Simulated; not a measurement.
Set up this calculation, as the native input.

```
Task                : single point
Functional          : PBE
Potentials or basis : built-in PAW
Cutoff              : 420 eV (not typed: the program's choice for these potentials)
k mesh              : 8 × 8 × 8
Occupations         : fermi-dirac, width 0.05 eV
Spin                : collinear spin, ferromagnetic start
Starting moments    : [1.5, 3.0] μB
Fixed moment        : 4.5 μB
```

The system is MnCo.

```
Co Mn
1.0
     2.85360    0.00000    0.00000
     0.00000    2.85360    0.00000
     0.00000    0.00000    2.85360
Co Mn
1 1
Direct
  0.50000 0.50000 0.50000
  0.00000 0.00000 0.00000
```

The cell comes from a database or a generator and needn't be the stable form of this composition.

These files were run (other wordings do the same):

input.yaml

```yaml
crystal:
  lattice:
    - [2.8536, 0.0, 0.0]
    - [0.0, 2.8536, 0.0]
    - [0.0, 0.0, 2.8536]
  atoms:
    - { symbol: Co, position: [0.5, 0.5, 0.5], spin: 1.5 }
    - { symbol: Mn, position: [0.0, 0.0, 0.0], spin: 3.0 }
hamiltonian:
  xc: pbe
  pseudopotentials: { kind: paw }
magnetization:
  spin_polarized: true
  initial_magnetization: 4.5
  spin_locking: { lock_magnetization: hard }
kpoints:
  mp_grid: { grid: [8, 8, 8] }
scf:
  occupations: { method: fermi_dirac, width: 0.05 }
  lower_state_search: "off"
output:
  forces: true
  stress: true
  eigenvalues: true
```

Potentials or basis: built-in PAW.

The run is started by

```sh
$ dft run input.yaml --threads 2 --pin off --max-ram 5632MiB --backend cpu --events-out ev --progress --plain --runs-dir out
```

Results of the run:

| Property | Result |
| --- | --- |
| Pressure | 4.4 GPa |
| Net moment | 4.50 μB per cell |
| Absolute moment | 4.61 μB per cell |
| Site moments | Co +1.51; Mn +2.92 μB |

Caveat: the total moment is fixed, so each spin has its own Fermi level; the thresholds are loose for stress.

Run time: 1.5 s on 2 threads of Arm Neoverse V2 (shared host), peak memory 0.29 GiB.
